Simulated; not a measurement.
# ZnWO4: a trial structure relaxed, part 2 of 3

Where does ZnWO4 go from the start given, structure listed in a database for this formula (I4_1/a, No. 88)?

DFT PBE, scalar-relativistic, plane waves, PAW. Earlier steps stand in the parts before.

## (3) A loose first relaxation

Edit input.yaml of step 2 so:

```diff
@@ -31 +31,6 @@
   eigenvalues: true
+relax:
+  adjacent_minimum: "off"
+  f_tol: 0.04
+  max_steps: 70
+  cell: { stress_tol: 0.4 }
```

Launch:

```bash
$ dft run input.yaml --threads 1 --pin off --max-ram 2560MiB --backend cpu --events-out ev --progress --plain --runs-dir out
```

The program printed:

```text
Warning: RAYON_NUM_THREADS=1 ignored (pool sized by the plan → 1); use --threads N
Engine: dft, aarch64-unknown-linux-gnu
Pseudopotentials: kind: paw
Pseudopotential: Zn, paw, valence charge 12, recommended cutoff 420 eV (normal), Zn.paw
Pseudopotential: W, paw, valence charge 14, recommended cutoff 420 eV (normal), W.paw
Pseudopotential: O, paw, valence charge 6, recommended cutoff 420 eV (normal), O.paw
Functional definition: PBE
  parameter kappa = 0.804
  parameter beta = 0.06672455060314922
  exchange = pbe_x(kappa = kappa, mu = beta*pi^2/3)
  correlation = pbe_c(beta = beta)
Crystal: 12 atoms, lattice volume = 137.351 Å³
Basis set: ecut = 420 eV, 2647 PW (Γ), exchange–correlation on 90×90×90 points (8 copies of the dense FFT grid, shifted against one another)
Bands: 62, of which v1, the nominal top of the filled ones, is band 50 counted from 1 (49 counted from 0)
Symmetry: 8 space group operations
Space group: I41/a (ITA 88), of the structure as read, at distance tolerance 5.2e-5 Å
k-points: 36 of 216
Non-local potential: Zn, projectors of the file, l = 0: 2, l = 1: 2, l = 2: 3, l = 3: 1
Non-local potential: W, projectors of the file, l = 0: 3, l = 1: 2, l = 2: 2, l = 3: 1
Non-local potential: O, projectors of the file, l = 0: 2, l = 1: 2, l = 2: 1
PAW form: soft (Blöchl's): semilocal exchange-correlation on the pseudo side does not see the compensation charge
PAW one-centre angular grid: Zn, 590 points (default); XC on 64 Gauss nodes
PAW one-centre angular grid: W, 590 points (default); XC on 64 Gauss nodes
PAW one-centre angular grid: O, 110 points (default); XC on 64 Gauss nodes
Initial density: superposition of atomic densities (neutral atoms: chi_scale 0, normalization atom), corrected by the library's trained network
Initial wavefunctions: pseudopotential atomic-orbital guess
Functional: x = pbe(κ = 0.804, μ = 0.2195149727645171), c = pbe(β = 0.06672455060314922)
SCF iter   1: F=—  HF=-31948.809123 eV  |F-HF|=—  |Δ(HF+E_count)|=         —  Δρ=3.82e-3  dr2=1.52e-2  ethr=1.77e-3  ⟨swp⟩=5.7  Hψ=9029  notcnv=0  defer=19
preconditioner: auto → Resta (q_TF=auto, 2.588 Å⁻¹)  ε∞=7.8  [insulator: Δε(μ)=2.076 eV  Ē_g=11.121 eV  σ=0.100 eV  W_gap=1.00  n_scr=36 (ndim 8)  ℏωp=29.0 eV  f_vac=0.028  D(μ)=0.00/eV (n_scr^D=0)  ε∞_Penn≈7.8]
SCF iter   2: F=—  HF=-31948.808263 eV  |F-HF|=—  |Δ(HF+E_count)|=   8.60e-4  Δρ=1.80e-3  dr2=1.83e-3  ethr=1.52e-5  ⟨swp⟩=2.4  Hψ=3976  notcnv=0  defer=19
SCF iter   3: F=—  HF=-31948.808527 eV  |F-HF|=—  |Δ(HF+E_count)|=   2.64e-4  Δρ=9.02e-4  dr2=4.65e-4  ethr=1.83e-6  ⟨swp⟩=2.0  Hψ=3236  notcnv=0  defer=19
SCF iter   4: F=—  HF=-31948.808744 eV  |F-HF|=—  |Δ(HF+E_count)|=   2.17e-4  Δρ=4.01e-4  dr2=9.59e-5  ethr=4.65e-7  ⟨swp⟩=2.0  Hψ=3424  notcnv=0  defer=19
SCF iter   5: F=—  HF=-31948.808582 eV  |F-HF|=—  |Δ(HF+E_count)|=   1.62e-4  Δρ=1.10e-4  dr2=7.87e-6  ethr=9.59e-8  ⟨swp⟩=2.3  Hψ=3354  notcnv=0  defer=19
SCF iter   6: F=—  HF=-31948.808583 eV  |F-HF|=—  |Δ(HF+E_count)|=   1.32e-6  Δρ=2.01e-5  dr2=6.96e-7  ethr=7.87e-9  ⟨swp⟩=2.0  Hψ=3148  notcnv=0  defer=19
SCF iter   7: F=-31948.808584 eV  HF=-31948.808584 eV  |F-HF|=7.78e-8  |Δ(HF+E_count)|=   6.06e-7  Δρ=5.30e-6  dr2=5.26e-8  ethr=1.00e-10  ⟨swp⟩=9.6  Hψ=9740  notcnv=0
SCF 1 converged in 7 iterations: F = -31948.808584 eV  dr2 = 5.26e-8
relax step   1: F+E_penalty+E_count = -31948.80858382 eV  Δ(F+E_penalty+E_count) = +0.000e0 eV  max|allowed force component| = 6.258e-1 eV/Å  Δτ_max = 0.0000 Å  P = -6.266 GPa  Ω = 137.351 Å³  (7 SCF iters, dr2 threshold 1.00e-7 eV, accepted)
[... from here on, the SCF cycles and remarks between the steps are left out ...]
relax step   2: F+E_penalty+E_count = -31948.94952312 eV  Δ(F+E_penalty+E_count) = -1.409e-1 eV  max|allowed force component| = 1.455e-1 eV/Å  Δτ_max = 0.0242 Å  P = -0.061 GPa  Ω = 135.470 Å³  energy of the carried Pulay correction = +8.595e-3 eV  (7 SCF iters, dr2 threshold 1.20e-6 eV, accepted)
relax step   3: F+E_penalty+E_count = -31948.96883755 eV  Δ(F+E_penalty+E_count) = -1.931e-2 eV  max|allowed force component| = 9.381e-2 eV/Å  Δτ_max = 0.0247 Å  P = +0.616 GPa  Ω = 136.186 Å³  energy of the carried Pulay correction = +5.310e-3 eV  (7 SCF iters, dr2 threshold 1.20e-6 eV, accepted)
relax step   4: F+E_penalty+E_count = -31949.00475560 eV  Δ(F+E_penalty+E_count) = -3.592e-2 eV  max|allowed force component| = 2.128e-1 eV/Å  Δτ_max = 0.0421 Å  P = +0.750 GPa  Ω = 137.663 Å³  energy of the carried Pulay correction = -1.413e-3 eV  (7 SCF iters, dr2 threshold 1.20e-6 eV, accepted)
relax step   5: F+E_penalty+E_count = -31949.09428582 eV  Δ(F+E_penalty+E_count) = -8.953e-2 eV  max|allowed force component| = 2.127e-1 eV/Å  Δτ_max = 0.1265 Å  P = +2.173 GPa  Ω = 138.710 Å³  energy of the carried Pulay correction = -6.135e-3 eV  (8 SCF iters, dr2 threshold 1.20e-6 eV, accepted)
relax step   6: F+E_penalty+E_count = -31949.09268707 eV  Δ(F+E_penalty+E_count) = +1.599e-3 eV  max|allowed force component| = 4.469e-1 eV/Å  Δτ_max = 0.0627 Å  P = -1.884 GPa  Ω = 137.424 Å³  energy of the carried Pulay correction = -3.305e-4 eV  (8 SCF iters, dr2 threshold 1.20e-6 eV, rejected (line search))
relax step   7: F+E_penalty+E_count = -31949.12325825 eV  Δ(F+E_penalty+E_count) = -2.897e-2 eV  max|allowed force component| = 5.577e-2 eV/Å  Δτ_max = 0.0305 Å  P = -0.331 GPa  Ω = 140.055 Å³  energy of the carried Pulay correction = -1.215e-2 eV  (9 SCF iters, accepted)
relax step   8: F+E_penalty+E_count = -31949.13380054 eV  Δ(F+E_penalty+E_count) = -1.054e-2 eV  max|allowed force component| = 1.209e-2 eV/Å  Δτ_max = 0.0298 Å  P = +0.084 GPa  Ω = 139.275 Å³  energy of the carried Pulay correction = -8.670e-3 eV  (7 SCF iters, dr2 threshold 1.94e-7 eV, accepted)
relax step   9: F+E_penalty+E_count = -31949.18811814 eV  Δ(F+E_penalty+E_count) = -5.432e-2 eV  max|allowed force component| = 1.214e-2 eV/Å  Δτ_max = 0.0000 Å  P = +0.634 GPa  Ω = 139.275 Å³  stress off target by 1.79e0 GPa  SCF on the basis re-selected at this cell (its energy is not comparable with the rows above)  (6 SCF iters)
relax step  10: F+E_penalty+E_count = -31949.20280507 eV  Δ(F+E_penalty+E_count) = -1.469e-2 eV  max|allowed force component| = 6.211e-2 eV/Å  Δτ_max = 0.0103 Å  P = +0.544 GPa  Ω = 140.606 Å³  energy of the carried Pulay correction = -6.830e-3 eV  (6 SCF iters, dr2 threshold 1.20e-6 eV, accepted)
relax step  11: F+E_penalty+E_count = -31949.20214510 eV  Δ(F+E_penalty+E_count) = +6.600e-4 eV  max|allowed force component| = 5.351e-2 eV/Å  Δτ_max = 0.0168 Å  P = +0.046 GPa  Ω = 142.915 Å³  energy of the carried Pulay correction = -1.965e-2 eV  (7 SCF iters, dr2 threshold 1.10e-6 eV, accepted)
relax step  12: F+E_penalty+E_count = -31949.19951890 eV  Δ(F+E_penalty+E_count) = +2.626e-3 eV  max|allowed force component| = 4.935e-3 eV/Å  Δτ_max = 0.0092 Å  P = +0.012 GPa  Ω = 143.675 Å³  energy of the carried Pulay correction = -2.419e-2 eV  (7 SCF iters, dr2 threshold 1.79e-7 eV, accepted)
relax step  13: F+E_penalty+E_count = -31949.23723576 eV  Δ(F+E_penalty+E_count) = -3.772e-2 eV  max|allowed force component| = 4.239e-3 eV/Å  Δτ_max = 0.0000 Å  P = +0.166 GPa  Ω = 143.675 Å³  stress off target by 7.48e-1 GPa  SCF on the basis re-selected at this cell (its energy is not comparable with the rows above)  (6 SCF iters)
relax step  14: F+E_penalty+E_count = -31949.23803815 eV  Δ(F+E_penalty+E_count) = -8.024e-4 eV  max|allowed force component| = 2.904e-2 eV/Å  Δτ_max = 0.0147 Å  P = +0.323 GPa  Ω = 145.670 Å³  energy of the carried Pulay correction = -1.002e-2 eV  (7 SCF iters, dr2 threshold 1.20e-6 eV, accepted)
relax step  15: F+E_penalty+E_count = -31949.21303970 eV  Δ(F+E_penalty+E_count) = +2.500e-2 eV  max|allowed force component| = 2.135e-1 eV/Å  Δτ_max = 0.0181 Å  P = -1.805 GPa  Ω = 148.809 Å³  energy of the carried Pulay correction = -2.779e-2 eV  (7 SCF iters, dr2 threshold 8.56e-7 eV, rejected (line search))
relax step  16: F+E_penalty+E_count = -31949.23419902 eV  Δ(F+E_penalty+E_count) = +3.839e-3 eV  max|allowed force component| = 1.076e-2 eV/Å  Δτ_max = 0.0071 Å  P = +0.049 GPa  Ω = 146.907 Å³  energy of the carried Pulay correction = -1.674e-2 eV  (8 SCF iters, accepted)
relax step  17: F+E_penalty+E_count = -31949.25684911 eV  Δ(F+E_penalty+E_count) = -2.265e-2 eV  max|allowed force component| = 1.118e-2 eV/Å  Δτ_max = 0.0000 Å  P = +0.122 GPa  Ω = 146.907 Å³  stress off target by 5.31e-1 GPa  SCF on the basis re-selected at this cell (its energy is not comparable with the rows above)  (6 SCF iters)
relax step  18: F+E_penalty+E_count = -31949.25686725 eV  Δ(F+E_penalty+E_count) = -1.813e-5 eV  max|allowed force component| = 2.798e-2 eV/Å  Δτ_max = 0.0133 Å  P = +0.411 GPa  Ω = 148.442 Å³  energy of the carried Pulay correction = -7.291e-3 eV  (6 SCF iters, dr2 threshold 7.04e-7 eV, accepted)
relax step  19: F+E_penalty+E_count = -31949.23734665 eV  Δ(F+E_penalty+E_count) = +1.952e-2 eV  max|allowed force component| = 6.730e-2 eV/Å  Δτ_max = 0.0207 Å  P = -0.055 GPa  Ω = 152.386 Å³  energy of the carried Pulay correction = -2.853e-2 eV  (7 SCF iters, dr2 threshold 6.55e-7 eV, accepted)
relax step  20: F+E_penalty+E_count = -31949.24906992 eV  Δ(F+E_penalty+E_count) = -1.172e-2 eV  max|allowed force component| = 7.446e-3 eV/Å  Δτ_max = 0.0087 Å  P = -0.032 GPa  Ω = 150.696 Å³  energy of the carried Pulay correction = -1.893e-2 eV  (7 SCF iters, dr2 threshold 2.83e-7 eV, accepted)
relax step  21: F+E_penalty+E_count = -31949.27573578 eV  Δ(F+E_penalty+E_count) = -2.667e-2 eV  max|allowed force component| = 6.887e-3 eV/Å  Δτ_max = 0.0000 Å  P = +0.059 GPa  Ω = 150.696 Å³  stress off target by 4.59e-1 GPa  SCF on the basis re-selected at this cell (its energy is not comparable with the rows above)  (6 SCF iters)
relax step  22: F+E_penalty+E_count = -31949.27382207 eV  Δ(F+E_penalty+E_count) = +1.914e-3 eV  max|allowed force component| = 2.598e-2 eV/Å  Δτ_max = 0.0213 Å  P = +0.493 GPa  Ω = 153.666 Å³  energy of the carried Pulay correction = -1.363e-2 eV  (7 SCF iters, dr2 threshold 5.27e-7 eV, accepted)
relax step  23: F+E_penalty+E_count = -31949.24024317 eV  Δ(F+E_penalty+E_count) = +3.358e-2 eV  max|allowed force component| = 1.385e-1 eV/Å  Δτ_max = 0.0176 Å  P = -1.350 GPa  Ω = 158.449 Å³  energy of the carried Pulay correction = -4.039e-2 eV  (7 SCF iters, dr2 threshold 6.66e-7 eV, rejected (line search))
relax step  24: F+E_penalty+E_count = -31949.26660353 eV  Δ(F+E_penalty+E_count) = +7.219e-3 eV  max|allowed force component| = 1.021e-2 eV/Å  Δτ_max = 0.0061 Å  P = +0.045 GPa  Ω = 155.469 Å³  energy of the carried Pulay correction = -2.299e-2 eV  (9 SCF iters, accepted)
relax step  25: F+E_penalty+E_count = -31949.30173679 eV  Δ(F+E_penalty+E_count) = -3.513e-2 eV  max|allowed force component| = 1.053e-2 eV/Å  Δτ_max = 0.0000 Å  P = +0.174 GPa  Ω = 155.469 Å³  stress off target by 6.07e-1 GPa  SCF on the basis re-selected at this cell (its energy is not comparable with the rows above)  (6 SCF iters)
relax step  26: F+E_penalty+E_count = -31949.30380314 eV  Δ(F+E_penalty+E_count) = -2.066e-3 eV  max|allowed force component| = 5.432e-3 eV/Å  Δτ_max = 0.0113 Å  P = +0.122 GPa  Ω = 157.446 Å³  energy of the carried Pulay correction = -8.034e-3 eV  (6 SCF iters, dr2 threshold 9.22e-7 eV, accepted)
relax step  27: F+E_penalty+E_count = -31949.29744981 eV  Δ(F+E_penalty+E_count) = +6.353e-3 eV  max|allowed force component| = 1.706e-2 eV/Å  Δτ_max = 0.0157 Å  P = +0.107 GPa  Ω = 160.272 Å³  energy of the carried Pulay correction = -1.933e-2 eV  (7 SCF iters, dr2 threshold 4.18e-7 eV, accepted)
relax step  28: F+E_penalty+E_count = -31949.33267624 eV  Δ(F+E_penalty+E_count) = -3.523e-2 eV  max|allowed force component| = 1.617e-2 eV/Å  Δτ_max = 0.0000 Å  P = +0.442 GPa  Ω = 160.272 Å³  stress off target by 8.34e-1 GPa  SCF on the basis re-selected at this cell (its energy is not comparable with the rows above)  (6 SCF iters)
relax step  29: F+E_penalty+E_count = -31949.33042501 eV  Δ(F+E_penalty+E_count) = +2.251e-3 eV  max|allowed force component| = 1.596e-2 eV/Å  Δτ_max = 0.0259 Å  P = +0.003 GPa  Ω = 164.495 Å³  energy of the carried Pulay correction = -1.704e-2 eV  (7 SCF iters, dr2 threshold 1.20e-6 eV, accepted)
relax step  30: F+E_penalty+E_count = -31949.32634118 eV  Δ(F+E_penalty+E_count) = +4.084e-3 eV  max|allowed force component| = 2.960e-2 eV/Å  Δτ_max = 0.0197 Å  P = +0.226 GPa  Ω = 165.143 Å³  energy of the carried Pulay correction = -1.964e-2 eV  (8 SCF iters, accepted)
relax step  31: F+E_penalty+E_count = -31949.36008932 eV  Δ(F+E_penalty+E_count) = -3.375e-2 eV  max|allowed force component| = 2.883e-2 eV/Å  Δτ_max = 0.0000 Å  P = +0.542 GPa  Ω = 165.143 Å³  stress off target by 8.02e-1 GPa  SCF on the basis re-selected at this cell (its energy is not comparable with the rows above)  (6 SCF iters)
relax step  32: F+E_penalty+E_count = -31949.35942887 eV  Δ(F+E_penalty+E_count) = +6.605e-4 eV  max|allowed force component| = 1.157e-2 eV/Å  Δτ_max = 0.0235 Å  P = +0.161 GPa  Ω = 168.084 Å³  energy of the carried Pulay correction = -1.180e-2 eV  (7 SCF iters, dr2 threshold 1.20e-6 eV, accepted)
relax step  33: F+E_penalty+E_count = -31949.35447033 eV  Δ(F+E_penalty+E_count) = +4.959e-3 eV  max|allowed force component| = 1.209e-2 eV/Å  Δτ_max = 0.0071 Å  P = -0.072 GPa  Ω = 169.666 Å³  energy of the carried Pulay correction = -1.808e-2 eV  (8 SCF iters, accepted)
relax step  34: F+E_penalty+E_count = -31949.38057886 eV  Δ(F+E_penalty+E_count) = -2.611e-2 eV  max|allowed force component| = 1.189e-2 eV/Å  Δτ_max = 0.0000 Å  P = +0.165 GPa  Ω = 169.666 Å³  stress off target by 4.07e-1 GPa  SCF on the basis re-selected at this cell (its energy is not comparable with the rows above)  (6 SCF iters)
relax step  35: F+E_penalty+E_count = -31949.37804648 eV  Δ(F+E_penalty+E_count) = +2.532e-3 eV  max|allowed force component| = 8.420e-3 eV/Å  Δτ_max = 0.0072 Å  P = +0.160 GPa  Ω = 171.538 Å³  energy of the carried Pulay correction = -7.469e-3 eV  (6 SCF iters, dr2 threshold 4.15e-7 eV, accepted)
relax step  36: F+E_penalty+E_count = -31949.37016131 eV  Δ(F+E_penalty+E_count) = +7.885e-3 eV  max|allowed force component| = 4.291e-3 eV/Å  Δτ_max = 0.0091 Å  P = -0.057 GPa  Ω = 173.758 Å³  energy of the carried Pulay correction = -1.697e-2 eV  (8 SCF iters, accepted)
relax step  37: F+E_penalty+E_count = -31949.39146902 eV  Δ(F+E_penalty+E_count) = -2.131e-2 eV  max|allowed force component| = 4.293e-3 eV/Å  Δτ_max = 0.0000 Å  P = +0.032 GPa  Ω = 173.758 Å³  stress off target by 2.23e-1 GPa  SCF on the basis re-selected at this cell (its energy is not comparable with the rows above)  (6 SCF iters)
basis re-selected at this cell: Δ(F+E_penalty+E_count) = -2.131e-2 eV, ΔP = +0.088 GPa vs the last step (what re-selecting the basis moved, of the pressure what is left beyond the Pulay correction that the steps carried, after the strain that the cell walked since its last selection, with what the two solves' SCF thresholds leave and, on support functions, any second-order correction that the steps lacked; it is no measure of the basis error at this ecutwfc). This SCF's stress stands 2.23e-1 GPa from its target on what of the cell is left free (relax.cell.stress_tol is 4.00e-1 GPa) and its largest allowed force component is 4.29e-3 eV/Å (relax.f_tol is 4.00e-2 eV/Å): within both
SCF converged after 6 iterations
Free energy (F): -31949.391469 eV
Harris-Foulkes:  -31949.391469 eV  (|F-HF|=1.16e-9)
Internal energy: -31949.391469 eV  (E = F + TS)
E sigma→0 (E₀):  -31949.391469 eV
Fermi energy:    6.099072 eV
--- Per-component energies (eV) ---
  E_band       = -734.310044
  E_kinetic    = 2544.318880
  E_local      = -9694.356998  (includes V_loc(G=0)·N_el)
  E_nonlocal   = 1623.561692
  E_hartree    = 3727.362976
  E_xc         = -1386.671135
  E_vxc        = -1318.256159  (∫ρ·V_xc dr)
  E_paw        = -22053.849683  (= ΣΔE_a)
  E_vpaw       = -1344.322173  (= ΣTr[D̂ρ^β])
  E_aug_tail   = 0.018708  (compensation charges beyond the density's cutoff)
  E_ewald      = -6709.775909
  E_smearing   = -0.000000  (= −TS)
  E_closure    = -0.000000  (closes the sum)
  Σ components = -31949.391469   (vs F -31949.391469, Δ=0.00e0)
--- Forces (eV/Å), atoms counted from 1 ---
  atom   1  Zn     0.00000000    -0.00000000     0.00000000
  atom   2  Zn    -0.00000000     0.00000000    -0.00000000
  atom   3  W      0.00000000     0.00000000     0.00000000
  atom   4  W     -0.00000000     0.00000000    -0.00000000
  atom   5  O     -0.00405556    -0.00331877     0.00429265
  atom   6  O      0.00405556     0.00331877     0.00429265
  atom   7  O      0.00405556     0.00331877    -0.00429265
  atom   8  O     -0.00405556    -0.00331877    -0.00429265
  atom   9  O      0.00331877    -0.00405556    -0.00429265
  atom  10  O     -0.00331877     0.00405556    -0.00429265
  atom  11  O     -0.00331877     0.00405556     0.00429265
  atom  12  O      0.00331877    -0.00405556     0.00429265
  max |Σ_I F_I| component: 1.73e-18 eV/Å
--- Stress (GPa, compression-positive) ---
       -0.064198       0.000000       0.000000
       -0.000000      -0.064198      -0.000000
        0.000000      -0.000000       0.223144
  P = ⅓ Tr σ = 0.0316 GPa (0.316 kbar)
--- Band table (eV; the first three rows and the last of 36) ---
  k-point 0: bands = ["-68.7741", "-68.7741", "-33.2505", "-33.2474", "-33.2023", "-33.2023", "-33.2020", "-33.2020", "-12.4608", "-12.1786", "-11.7220", "-11.5028", "-11.3651", "-11.3651", "-11.3613", "-11.3613", "-0.2294", "-0.2294", "-0.1600", "-0.1550", "-0.1298", "-0.1298", "-0.1162", "-0.0804", "0.0997", "0.1158", "0.5354", "0.5448", "0.5499", "1.3756", "1.6306", "1.6557", "1.8461", "1.8461", "1.9249", "1.9515", "1.9515", "2.3596", "3.4545", "3.4545", "3.5709", "3.5709", "3.9188", "3.9703", "3.9703", "3.9850", "3.9958", "4.2412", "4.2485", "4.2485", "7.5388", "7.9264", "9.8424", "9.8641", "9.8902", "10.7800", "10.7800", "10.8695", "10.8695", "11.2939", "11.8072", "12.2128"]
[... 3 lines left out ...]
--- Relaxed structure (28 steps of the walk, 25 accepted, 9 SCFs on fresh bases) ---
  F+E_penalty+E_count = -31949.39146902 eV   max|allowed force component| = 4.293e-3 eV/Å   (the final SCF, on the basis selected at the relaxed cell)
  cell:  # Å, volume = 173.7580 Å³
    - [-2.318731098068036, 2.318731098068036, 8.07948998595539]
    - [2.318731098068036, -2.318731098068036, 8.07948998595539]
    - [2.318731098068036, 2.318731098068036, -8.07948998595539]
  atoms:
    - { symbol: Zn, position: [0.25000000000000006, 0.75, 0.5] }
    - { symbol: Zn, position: [0.5000000000000001, 0.5000000000000001, -5.843455668758702e-21] }
    - { symbol: W, position: [0.75, 0.25000000000000006, 0.5] }
    - { symbol: W, position: [4.066442757137234e-19, 3.9810384050553737e-19, -5.84345566875919e-21] }
    - { symbol: O, position: [0.9191183560942109, 0.4269625862625058, 0.9642703556816927] }
    - { symbol: O, position: [0.4626922305808129, 0.9548480004125179, 0.03572964431830719] }
    - { symbol: O, position: [0.8308816439057891, 0.8230374137374943, 0.535729644318307] }
    - { symbol: O, position: [0.2873077694191872, 0.29515199958748195, 0.46427035568169295] }
    - { symbol: O, position: [0.045151999587481895, 0.08088164390578895, 0.5078442301682947] }
    - { symbol: O, position: [0.5730374137374943, 0.5373077694191872, 0.49215576983170517] }
    - { symbol: O, position: [0.7048480004125183, 0.169118356094211, 0.9921557698317054] }
    - { symbol: O, position: [0.17696258626250566, 0.7126922305808128, 0.00784423016829483] }
```

It took 16 min on 1 thread of Arm Neoverse V1, shared host; peak memory 0.71 GiB.

The steps of the relaxation:

| step | energy from step 1 (eV/cell) | largest force component (eV/Å) | pressure (GPa) | volume (Å³) |
| --- | --- | --- | --- | --- |
| 1 | 0.0000 | 0.6258 | -6.27 | 137.35 |
| 2 | -0.1409 | 0.1455 | -0.06 | 135.47 |
| 3 | -0.1603 | 0.0938 | 0.62 | 136.19 |
| 4 | -0.1962 | 0.2128 | 0.75 | 137.66 |
| 5 | -0.2857 | 0.2127 | 2.17 | 138.71 |
| 6 | -0.2841 | 0.4469 | -1.88 | 137.42 |
| 7 | -0.3147 | 0.0558 | -0.33 | 140.05 |
| 8 | -0.3252 | 0.0121 | 0.08 | 139.28 |
| 9 | -0.3795 | 0.0121 | 0.63 | 139.28 |
| 10 | -0.3942 | 0.0621 | 0.54 | 140.61 |
| 11 | -0.3936 | 0.0535 | 0.05 | 142.92 |
| 12 | -0.3909 | 0.0049 | 0.01 | 143.67 |
| 13 | -0.4287 | 0.0042 | 0.17 | 143.67 |
| 14 | -0.4295 | 0.0290 | 0.32 | 145.67 |
| 15 | -0.4045 | 0.2135 | -1.81 | 148.81 |
| 16 | -0.4256 | 0.0108 | 0.05 | 146.91 |
| 17 | -0.4483 | 0.0112 | 0.12 | 146.91 |
| 18 | -0.4483 | 0.0280 | 0.41 | 148.44 |
| 19 | -0.4288 | 0.0673 | -0.06 | 152.39 |
| 20 | -0.4405 | 0.0074 | -0.03 | 150.70 |
| 21 | -0.4672 | 0.0069 | 0.06 | 150.70 |
| 22 | -0.4652 | 0.0260 | 0.49 | 153.67 |
| 23 | -0.4317 | 0.1385 | -1.35 | 158.45 |
| 24 | -0.4580 | 0.0102 | 0.05 | 155.47 |
| 25 | -0.4932 | 0.0105 | 0.17 | 155.47 |
| 26 | -0.4952 | 0.0054 | 0.12 | 157.45 |
| 27 | -0.4889 | 0.0171 | 0.11 | 160.27 |
| 28 | -0.5241 | 0.0162 | 0.44 | 160.27 |
| 29 | -0.5218 | 0.0160 | 0.00 | 164.49 |
| 30 | -0.5178 | 0.0296 | 0.23 | 165.14 |
| 31 | -0.5515 | 0.0288 | 0.54 | 165.14 |
| 32 | -0.5508 | 0.0116 | 0.16 | 168.08 |
| 33 | -0.5459 | 0.0121 | -0.07 | 169.67 |
| 34 | -0.5720 | 0.0119 | 0.17 | 169.67 |
| 35 | -0.5695 | 0.0084 | 0.16 | 171.54 |
| 36 | -0.5616 | 0.0043 | -0.06 | 173.76 |
| 37 | -0.5829 | 0.0043 | 0.03 | 173.76 |

Step 1 is the start. Steps 9, 13, 17, 21, 25, 28, 31, 34 and more each repeat the geometry before them on a plane-wave basis chosen anew, so the energy can jump there without any move. Steps 6, 15, 23 were tried and not accepted. The walk judges its steps with a correction for the finite basis (Pulay term) that this column leaves out, so accepted steps can climb here and lower ones be refused.

Lengths and angles in the start's conventional setting:

|  | before | after | change |
| --- | --- | --- | --- |
| a (Å) | 5.025 | 4.637 | -7.7 % |
| b (Å) | 5.025 | 4.637 | -7.7 % |
| c (Å) | 10.879 | 16.159 | +48.5 % |
| volume (Å³/atom) | 11.45 | 14.48 | +26.5 % |
| shortest distance (Å) | 1.843 | 1.797 | -2.5 % |
| space group (0.01 Å) | I4_1/a | I4_1/a | same |

The end holds layers, chains or molecules that no bond joins, and this functional has no dispersion term, so the space between them comes out too large.

The run keeps the 8 symmetry operations of the start, so it could not have lowered the symmetry.

(Continued in part 3 of 3.)
